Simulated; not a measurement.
**YMn2Si2: a trial structure relaxed**

Aim: relax YMn2Si2 from this start, structure reported for this formula (I4/mmm, No. 139), and see where it ends.

The COD entry's cell or inner coordinates are ideal or old and differ from later refinements, so a difference from it is no clean test against experiment.

Program: an electronic-structure code. Level of theory: DFT PBE, scalar-relativistic, plane waves, PAW. These are calculated values, not measurements.

## Step 1: The system as given

Symmetry: I4/mmm, No. 139, tetragonal system. The conventional cell has a = 3.924 Å, b = 3.924 Å, c = 10.457 Å, α = 90.00°, β = 90.00°, γ = 90.00°. Y (site symmetry 4/mmm) is surrounded by 8 Si at 3.07 Å and 8 Mn at 3.27 Å. Mn (site symmetry -4m2) has 4 Si at 2.36 Å in its first shell of neighbours. Si (site symmetry 4mm) is surrounded by 4 Mn at 2.36 Å and 1 Si at 2.61 Å and 4 Y at 3.07 Å.

As a file:

```cif
data_structure
_symmetry_space_group_name_H-M 'I4/mmm'
_symmetry_Int_Tables_number 139
_cell_length_a 3.9240
_cell_length_b 3.9240
_cell_length_c 10.4570
_cell_angle_alpha 90.000
_cell_angle_beta 90.000
_cell_angle_gamma 90.000
_cell_volume 161.01
loop_
_atom_site_label
_atom_site_type_symbol
_atom_site_symmetry_multiplicity
_atom_site_Wyckoff_symbol
_atom_site_fract_x
_atom_site_fract_y
_atom_site_fract_z
_atom_site_occupancy
Y1 Y 2 a 0.00000 0.00000 0.00000 1
Mn1 Mn 4 d 0.00000 0.50000 0.25000 1
Si1 Si 4 e 0.00000 0.00000 0.37500 1
```

## Step 2: Probe: one point at the start

The input, input.yaml:

```yaml
crystal:
  lattice:
    - [-1.962, 1.962, 5.2285]
    - [1.962, -1.962, 5.2285]
    - [1.962, 1.962, -5.2285]
  atoms:
    - { symbol: "Y", position: [0.0, 0.0, 0.0] }
    - { symbol: Mn, position: [0.75, 0.25, 0.5], spin: 4.0 }
    - { symbol: Mn, position: [0.25, 0.75, 0.5], spin: 4.0 }
    - { symbol: Si, position: [0.375, 0.375, 0.0] }
    - { symbol: Si, position: [0.625, 0.625, 0.0] }
basis:
  ecutwfc: 420
kpoints:
  mp_grid: { grid: [6, 6, 6] }
hamiltonian:
  xc: pbe
scf:
  occupations: { method: gaussian, width: 0.1 }
  lower_state_search: "off"
output:
  forces: true
  stress: true
  eigenvalues: true
  populations: true
magnetization:
  spin_polarized: true
```

On the command line:

```bash
> dft run input.yaml --threads 1 --pin off --max-ram 2560MiB --backend cpu --events-out ev --progress --plain --runs-dir out
```

The program printed, cut to the lines that bear on the results:

```text
[...]
SCF converged after 15 iterations
an eigenvalue changed by more than its tolerance at an iteration that met the thresholds in force, so the SCF went on 1 time: the last check found none over its tolerance
Magnetization: 3.5633 μB (26.2816 up, 22.7184 down)
Absolute magnetization: 4.2749 μB (∫|ρ↑−ρ↓|, with the PAW one-centre terms)
Spin contamination: 0.1889 ħ² per cell (⟨S²⟩ above its minimum at these occupations)
Per-site moments (μB) at R_I (Å): [(-0.05783493387352498, 1.265203049462666), (1.8147935548755867, 0.9724874296075137), (1.8147935548755862, 0.9724874296075137), (-0.06610162156268659, 0.9724874296075137), (-0.0661016215626867, 0.9724874296075137)]
Free energy (F): -12921.087490 eV
[...]
E sigma→0 (E₀):  -12921.081188 eV
Entropy (-TS):   -0.012603 eV (-2.521 meV/atom)
Fermi energy:    12.636359 eV
[...]
--- Forces (eV/Å), atoms counted from 1 ---
  atom   1  Y     -0.00000000     0.00000000     0.00000000
  atom   2  Mn     0.00000000     0.00000000    -0.00000000
  atom   3  Mn     0.00000000    -0.00000000     0.00000000
  atom   4  Si     0.00000000     0.00000000     0.52195147
  atom   5  Si    -0.00000000     0.00000000    -0.52195147
[...]
--- Stress (GPa, compression-positive) ---
       -2.568356      -0.000000       0.000000
       -0.000000      -2.568356      -0.000000
        0.000000      -0.000000      -3.267785
  P = ⅓ Tr σ = -2.8015 GPa (-28.015 kbar)
--- Band table (eV; the first three rows and the last of 60) ---
[...]
--- Löwdin populations: 5 sites ---
  site symbol       q [e]    m [muB]
     0      Y     10.6739    -0.1125
     1     Mn     14.5284     2.0077
     2     Mn     14.5284     2.0077
     3     Si      4.3962    -0.1684
     4     Si      4.3962    -0.1684
  spilling = 0.009732 (of n_electrons = 49.000000)
```

Run time: 18 s. Hardware: 1 thread of Arm Neoverse V1, shared host; peak memory 0.43 GiB.

Per atom:

```tsv
atom	moment in the atom's sphere (μB)	Löwdin electrons
Y1	-0.06	10.67
Mn2	1.81	14.53
Mn3	1.81	14.53
Si4	-0.07	4.40
Si5	-0.07	4.40
```

The Löwdin counts miss 0.48 of the 49 electrons, which the atomic orbitals do not span, so they are no charges.

From the probe: pressure -2.8 GPa, largest force 0.52 eV/Å, gap on this mesh none (metal). Stress or forces are large, so a loose relaxation on a coarse mesh comes first.

## Step 3: Coarse relaxation

input.yaml: that of step 2 with these lines changed.

```diff
@@ -7,4 +7,4 @@
     - { symbol: "Y", position: [0.0, 0.0, 0.0] }
-    - { symbol: Mn, position: [0.75, 0.25, 0.5], spin: 4.0 }
-    - { symbol: Mn, position: [0.25, 0.75, 0.5], spin: 4.0 }
+    - { symbol: Mn, position: [0.75, 0.25, 0.5], spin: 2.0 }
+    - { symbol: Mn, position: [0.25, 0.75, 0.5], spin: 2.0 }
     - { symbol: Si, position: [0.375, 0.375, 0.0] }
@@ -27 +27,6 @@
   spin_polarized: true
+relax:
+  adjacent_minimum: "off"
+  f_tol: 0.04
+  max_steps: 70
+  cell: { stress_tol: 0.4 }
```

On the command line:

```bash
> dft run input.yaml --threads 1 --pin off --max-ram 2560MiB --backend cpu --events-out ev --progress --plain --runs-dir out
```

The program printed:

```text
Warning: RAYON_NUM_THREADS=1 ignored (pool sized by the plan → 1); use --threads N
basis.fft_grid_basis auto: the FFT boxes are laid along the combinations [[1, 0, 1], [0, 1, 1], [0, 0, 1]] of the cell's own vectors, 3.924, 3.924 and 5.919 Å long. The dense box has 27×27×40 points. Along the cell's own vectors, as sized, it would have 40×40×40, 2.19 times as many. Of the 16 symmetry operations that the crystal satisfies within crystal.symmetry.tolerance (time reversal apart; of a slab, those that keep its plane) the dense box along the cell's own vectors carries 16, and the one as laid loses 12 of those. basis.fft_grid_basis: typed keeps the cell's own vectors: state it where this run's energies or levels are differenced outside the engine with another run's, or held beside a run that keeps those vectors.
Engine: dft, aarch64-unknown-linux-gnu
Pseudopotentials: kind: paw
Pseudopotential: Y, paw, valence charge 11, recommended cutoff 420 eV (normal), Y.paw
Pseudopotential: Mn, paw, valence charge 15, recommended cutoff 420 eV (normal), Mn.paw
Pseudopotential: Si, paw, valence charge 4, recommended cutoff 420 eV (normal), Si.paw
Functional definition: PBE
  parameter kappa = 0.804
  parameter beta = 0.06672455060314922
  exchange = pbe_x(kappa = kappa, mu = beta*pi^2/3)
  correlation = pbe_c(beta = beta)
Crystal: 5 atoms, lattice volume = 80.507 Å³
Basis set: ecut = 420 eV, 1581 PW (Γ), FFT grids on a1+a3, a2+a3, a3, exchange–correlation on 54×54×80 points (8 copies of the dense FFT grid, shifted against one another)
Bands: 32, of which v1, the nominal top of the filled ones, is band 25 counted from 1 (24 counted from 0)
Symmetry: 16 space group operations
Space group: I4/mmm (ITA 139), of the structure as read, at distance tolerance 4.3e-5 Å
Magnetic group: BNS 139.531 (UNI 1191), of the structure as read, at distance tolerance 4.3e-5 Å
k-points: 30 of 216
Non-local potential: Y, projectors of the file, l = 0: 3, l = 1: 2, l = 2: 2, l = 3: 1
Non-local potential: Mn, projectors of the file, l = 0: 3, l = 1: 2, l = 2: 3, l = 3: 1
Non-local potential: Si, projectors of the file, l = 0: 2, l = 1: 2, l = 2: 2
PAW form: soft (Blöchl's): semilocal exchange-correlation on the pseudo side does not see the compensation charge
PAW one-centre angular grid: Y, 590 points (default); XC on 64 Gauss nodes
PAW one-centre angular grid: Mn, 590 points (default); XC on 64 Gauss nodes
PAW one-centre angular grid: Si, 110 points (default); XC on 64 Gauss nodes
Initial density: superposition of atomic densities (chi_scale 0.1, normalization cell, long waves kept (reshape's long-wave potential 0.00 eV rms))
Starting moments: Σ|m| = 4 μB on 2 of 5 sites
Initial wavefunctions: pseudopotential atomic-orbital guess
Functional: x = pbe(κ = 0.804, μ = 0.2195149727645171), c = pbe(β = 0.06672455060314922)
SCF iter   1: F=—  HF=-12921.493455 eV  |F-HF|=—  |Δ(HF+E_count)|=         —  Δρ=4.20e-2 (↑4.20e-2 ↓2.70e-2)  dr2=2.73e0  dr2_m=1.89e-1  M=3.439 μB ∫|m|=3.816 μB  β_m=0.30  ethr=3.10e-3  ⟨swp⟩=5.6  Hψ=7528  notcnv=0
preconditioner: auto → Kerker (q_TF=auto, 2.512 Å⁻¹)  [metal: Δε(μ)=0.009 eV  Ē_g=9.095 eV  σ=0.100 eV  W_gap=0.05  n_scr=24 (ndim 8)  ℏωp=23.0 eV  f_vac=0.000  D(μ)=2.89/eV (n_scr^D=24)]
spin=Collinear: Kerker preconditioning applied to the charge; magnetization (m = ρ↑ − ρ↓) channel mixes plain (no charge-response kernel on spin).
SCF iter   2: F=—  HF=-12921.233475 eV  |F-HF|=—  |Δ(HF+E_count)|=   2.60e-1  Δρ=1.96e-2 (↑1.57e-2 ↓1.96e-2)  dr2=1.93e0  dr2_m=7.77e-2  M=3.391 μB ∫|m|=3.839 μB  β_m=0.30  ethr=3.10e-3  ⟨swp⟩=2.2  Hψ=3260  notcnv=0  defer=118
SCF iter   3: F=—  HF=-12921.170920 eV  |F-HF|=—  |Δ(HF+E_count)|=   6.26e-2  Δρ=1.36e-2 (↑1.36e-2 ↓1.30e-2)  dr2=8.12e-1  dr2_m=4.37e-2  M=3.438 μB ∫|m|=3.910 μB  β_m=1.00  ethr=3.10e-3  ⟨swp⟩=2.0  Hψ=2108  notcnv=0  defer=118
SCF iter   4: F=—  HF=-12921.054881 eV  |F-HF|=—  |Δ(HF+E_count)|=   1.16e-1  Δρ=6.53e-3 (↑6.53e-3 ↓4.71e-3)  dr2=1.64e-2  dr2_m=1.55e-2  M=3.502 μB ∫|m|=4.118 μB  β_m=1.00  ethr=1.66e-3  ⟨swp⟩=2.6  Hψ=2928  notcnv=0  defer=118
SCF iter   5: F=—  HF=-12921.058416 eV  |F-HF|=—  |Δ(HF+E_count)|=   3.54e-3  Δρ=2.42e-3 (↑2.07e-3 ↓2.42e-3)  dr2=4.65e-3  dr2_m=1.13e-3  M=3.520 μB ∫|m|=4.184 μB  β_m=1.00  ethr=3.35e-5  ⟨swp⟩=2.4  Hψ=3623  notcnv=0  defer=103
SCF iter   6: F=—  HF=-12921.068658 eV  |F-HF|=—  |Δ(HF+E_count)|=   1.02e-2  Δρ=1.00e-3 (↑1.00e-3 ↓5.94e-4)  dr2=7.60e-4  dr2_m=2.15e-4  M=3.526 μB ∫|m|=4.209 μB  β_m=0.30  ethr=9.50e-6  ⟨swp⟩=2.0  Hψ=3572  notcnv=0  defer=103
Mixer restart at iter 6: flushing history
spin-set hold released at iteration 6 (site moments contracting): the magnetisation degrees of freedom join the quasi-Newton model from the next iteration; the mixer history was flushed
SCF iter   7: F=—  HF=-12921.077527 eV  |F-HF|=—  |Δ(HF+E_count)|=   8.87e-3  Δρ=8.72e-4 (↑6.96e-4 ↓8.72e-4)  dr2=5.30e-4  dr2_m=2.96e-4  M=3.533 μB ∫|m|=4.219 μB  β_m=0.65  ethr=1.55e-6  ⟨swp⟩=2.1  Hψ=2434  notcnv=0  defer=103
SCF iter   8: F=—  HF=-12921.088705 eV  |F-HF|=—  |Δ(HF+E_count)|=   1.12e-2  Δρ=2.69e-3 (↑2.69e-3 ↓1.45e-3)  dr2=1.40e-2  dr2_m=3.28e-4  M=3.546 μB ∫|m|=4.247 μB  β_m=0.49  ethr=1.08e-6  ⟨swp⟩=2.2  Hψ=3592  notcnv=0  defer=103
SCF iter   9: F=—  HF=-12921.087376 eV  |F-HF|=—  |Δ(HF+E_count)|=   1.33e-3  Δρ=6.48e-4 (↑4.63e-4 ↓6.48e-4)  dr2=5.46e-5  dr2_m=2.20e-4  M=3.554 μB ∫|m|=4.255 μB  β_m=0.74  ethr=1.08e-6  ⟨swp⟩=2.0  Hψ=3549  notcnv=0  defer=103
SCF iter  10: F=—  HF=-12921.087487 eV  |F-HF|=—  |Δ(HF+E_count)|=   1.11e-4  Δρ=1.58e-4 (↑1.58e-4 ↓9.18e-5)  dr2=5.19e-6  dr2_m=1.07e-5  M=3.561 μB ∫|m|=4.269 μB  β_m=0.87  ethr=1.11e-7  ⟨swp⟩=2.0  Hψ=3318  notcnv=0  defer=105
SCF iter  11: F=—  HF=-12921.087489 eV  |F-HF|=—  |Δ(HF+E_count)|=   2.09e-6  Δρ=3.82e-5 (↑2.76e-5 ↓3.82e-5)  dr2=5.12e-7  dr2_m=7.39e-7  M=3.563 μB ∫|m|=4.273 μB  β_m=0.94  ethr=1.06e-8  ⟨swp⟩=2.1  Hψ=2908  notcnv=0  defer=105
SCF iter  12: F=—  HF=-12921.087490 eV  |F-HF|=—  |Δ(HF+E_count)|=   8.90e-7  Δρ=1.73e-5 (↑1.68e-5 ↓1.73e-5)  dr2=1.05e-6  dr2_m=4.05e-9  M=3.563 μB ∫|m|=4.274 μB  β_m=0.91  ethr=1.04e-9  ⟨swp⟩=2.0  Hψ=3296  notcnv=0  defer=105
SCF iter  13: F=-12921.087490 eV  HF=-12921.087490 eV  |F-HF|=2.91e-8  |Δ(HF+E_count)|=   9.12e-8  Δρ=3.68e-6 (↑3.23e-6 ↓3.68e-6)  dr2=3.64e-8  dr2_m=2.32e-10  M=3.563 μB ∫|m|=4.274 μB  ethr=2.04e-10  ⟨swp⟩=8.8  Hψ=8195  notcnv=0
SCF 1 converged in 13 iterations: F = -12921.087490 eV  dr2 = 3.64e-8
relax step   1: F+E_penalty+E_count = -12921.08748954 eV  Δ(F+E_penalty+E_count) = +0.000e0 eV  max|allowed force component| = 5.219e-1 eV/Å  Δτ_max = 0.0000 Å  P = -2.801 GPa  Ω = 80.507 Å³  (13 SCF iters, dr2 threshold 1.00e-7 eV, accepted)
[... 21 lines left out ...]
relax step   2: F+E_penalty+E_count = -12921.13322344 eV  Δ(F+E_penalty+E_count) = -4.573e-2 eV  max|allowed force component| = 7.890e-2 eV/Å  Δτ_max = 0.0448 Å  P = +1.120 GPa  Ω = 77.612 Å³  energy of the carried Pulay correction = +5.790e-4 eV  (10 SCF iters, dr2 threshold 5.00e-7 eV, accepted)
[... 13 lines left out ...]
relax step   3: F+E_penalty+E_count = -12921.13501125 eV  Δ(F+E_penalty+E_count) = -1.788e-3 eV  max|allowed force component| = 7.747e-2 eV/Å  Δτ_max = 0.0017 Å  P = +0.321 GPa  Ω = 78.080 Å³  energy of the carried Pulay correction = +4.840e-4 eV  (7 SCF iters, dr2 threshold 5.00e-7 eV, accepted)
[... 11 lines left out ...]
relax step   4: F+E_penalty+E_count = -12921.13546058 eV  Δ(F+E_penalty+E_count) = -4.493e-4 eV  max|allowed force component| = 5.141e-3 eV/Å  Δτ_max = 0.0051 Å  P = -0.017 GPa  Ω = 78.231 Å³  energy of the carried Pulay correction = +4.534e-4 eV  (6 SCF iters, dr2 threshold 3.75e-7 eV, accepted)
[... 10 lines left out ...]
relax step   5: F+E_penalty+E_count = -12921.13504721 eV  Δ(F+E_penalty+E_count) = +4.134e-4 eV  max|allowed force component| = 4.925e-3 eV/Å  Δτ_max = 0.0000 Å  P = -0.021 GPa  Ω = 78.231 Å³  stress off target by 9.68e-2 GPa  SCF on the basis re-selected at this cell (its energy is not comparable with the rows above)  (5 SCF iters)
basis re-selected at this cell: Δ(F+E_penalty+E_count) = +4.134e-4 eV, ΔP = -0.003 GPa vs the last step (what re-selecting the basis moved, of the pressure what is left beyond the Pulay correction that the steps carried, after the strain that the cell walked since its last selection, with what the two solves' SCF thresholds leave and, on support functions, any second-order correction that the steps lacked; it is no measure of the basis error at this ecutwfc). This SCF's stress stands 9.68e-2 GPa from its target on what of the cell is left free (relax.cell.stress_tol is 4.00e-1 GPa) and its largest allowed force component is 4.93e-3 eV/Å (relax.f_tol is 4.00e-2 eV/Å): within both
SCF converged after 5 iterations
Magnetization: 3.5220 μB (26.2610 up, 22.7390 down)
Absolute magnetization: 4.2274 μB (∫|ρ↑−ρ↓|, with the PAW one-centre terms)
Spin contamination: 0.1798 ħ² per cell (⟨S²⟩ above its minimum at these occupations)
Per-site moments (μB) at R_I (Å): [(-0.058011061487187536, 1.2451525038644204), (1.7984789497220448, 0.9742932673360513), (1.7984789497220448, 0.9742932673360513), (-0.06511298234856502, 0.9742932673360513), (-0.06511298234856508, 0.9742932673360515)]
Free energy (F): -12921.135047 eV
Harris-Foulkes:  -12921.135047 eV  (|F-HF|=1.91e-10)
Internal energy: -12921.121856 eV  (E = F + TS)
E sigma→0 (E₀):  -12921.128452 eV
Entropy (-TS):   -0.013191 eV (-2.638 meV/atom)
Fermi energy:    13.026214 eV
--- Per-component energies (eV) ---
  E_band       = -539.672302
  E_kinetic    = 1005.841555
  E_local      = -5528.861119  (includes V_loc(G=0)·N_el)
  E_nonlocal   = 581.646332
  E_hartree    = 2323.510195
  E_xc         = -516.773244
  E_vxc        = -591.269173  (∫ρ·V_xc dr)
  E_paw        = -6449.914731  (= ΣΔE_a)
  E_vpaw       = -654.051860  (= ΣTr[D̂ρ^β])
  E_aug_tail   = -0.000003  (compensation charges beyond the density's cutoff)
  E_ewald      = -4336.570840
  E_smearing   = -0.013191  (= −TS)
  E_closure    = -0.000000  (closes the sum)
  Σ components = -12921.135047   (vs F -12921.135047, Δ=0.00e0)
--- Forces (eV/Å), atoms counted from 1 ---
  atom   1  Y      0.00000000     0.00000000     0.00000000
  atom   2  Mn     0.00000000     0.00000000     0.00000000
  atom   3  Mn     0.00000000     0.00000000     0.00000000
  atom   4  Si     0.00000000     0.00000000    -0.00492515
  atom   5  Si     0.00000000    -0.00000000     0.00492515
  max |Σ_I F_I| component: 1.73e-18 eV/Å
--- Stress (GPa, compression-positive) ---
        0.017284       0.000000       0.000000
        0.000000       0.017284       0.000000
        0.000000       0.000000      -0.096802
  P = ⅓ Tr σ = -0.0207 GPa (-0.207 kbar)
--- Band table (eV; the first three rows and the last of 60) ---
  k-point 0 ↑: bands = ["-66.7395", "-66.7113", "-35.5634", "-35.5634", "-35.4660", "-35.4355", "-35.4347", "-35.4347", "-28.9216", "-8.9509", "-8.9509", "-8.9165", "2.5886", "6.3712", "7.5136", "9.8969", "9.8969", "10.1640", "10.5398", "11.5574", "11.5574", "11.8664", "12.0024", "12.4277", "12.7085", "12.7353", "12.7353", "13.8860", "15.4016", "15.4016", "16.2645", "17.5802"]
[... 3 lines left out ...]
--- Relaxed structure (4 steps of the walk, 4 accepted, 1 SCFs on fresh bases) ---
  F+E_penalty+E_count = -12921.13504721 eV   max|allowed force component| = 4.925e-3 eV/Å   (the final SCF, on the basis selected at the relaxed cell)
  cell:  # Å, volume = 78.2311 Å³
    - [-1.944114762799501, 1.944114762799501, 5.174587705131826]
    - [1.944114762799501, -1.944114762799501, 5.174587705131826]
    - [1.944114762799501, 1.944114762799501, -5.174587705131826]
  atoms:
    - { symbol: Y, position: [-1.244183424483669e-20, -1.2441834244836842e-20, 5.402720620782396e-34] }
    - { symbol: Mn, position: [0.75, 0.24999999999999997, 0.49999999999999994] }
    - { symbol: Mn, position: [0.24999999999999997, 0.75, 0.49999999999999994] }
    - { symbol: Si, position: [0.3796049859564982, 0.3796049859564982, -1.8524714878752112e-34] }
    - { symbol: Si, position: [0.6203950140435018, 0.6203950140435018, -2.2775859051718805e-34] }
--- Löwdin populations: 5 sites ---
  site symbol       q [e]    m [muB]
     0      Y     10.7218    -0.1181
     1     Mn     14.5278     1.9855
     2     Mn     14.5278     1.9855
     3     Si      4.3743    -0.1629
     4     Si      4.3743    -0.1629
  spilling = 0.009670 (of n_electrons = 49.000000)
```

Run time: 53 s. Hardware: 1 thread of Arm Neoverse V1, shared host; peak memory 0.45 GiB.

Relaxation path:

```csv
step,E - E(step 1) (eV/cell),largest force component (eV/Å),pressure (GPa),volume (Å³)
1,0.0000,0.5219,-2.80,80.51
2,-0.0457,0.0789,1.12,77.61
3,-0.0475,0.0775,0.32,78.08
4,-0.0480,0.0051,-0.02,78.23
5,-0.0476,0.0049,-0.02,78.23
```

Step 1 is the start. Step 5 repeats the geometry before it on a plane-wave basis chosen anew for that cell, so its energy need not be comparable with the rows above.

Lengths and angles in the start's conventional setting:

|  | before | after | change |
| --- | --- | --- | --- |
| a (Å) | 3.924 | 3.888 | -0.9 % |
| b (Å) | 3.924 | 3.888 | -0.9 % |
| c (Å) | 10.457 | 10.349 | -1.0 % |
| volume (Å³/atom) | 16.10 | 15.65 | -2.8 % |
| shortest distance (Å) | 2.358 | 2.362 | +0.2 % |
| space group (0.01 Å) | I4/mmm | I4/mmm | same |

The run keeps the 16 symmetry operations of the start, so it could not have lowered the symmetry.

Site by site:

```tsv
atom	moment in the atom's sphere (μB)	Löwdin electrons
Y1	-0.06	10.72
Mn2	1.80	14.53
Mn3	1.80	14.53
Si4	-0.07	4.37
Si5	-0.07	4.37
```

The Löwdin counts miss 0.47 of the 49 electrons, which the atomic orbitals do not span, so they are no charges.

(Continued in part 2 of 2.)
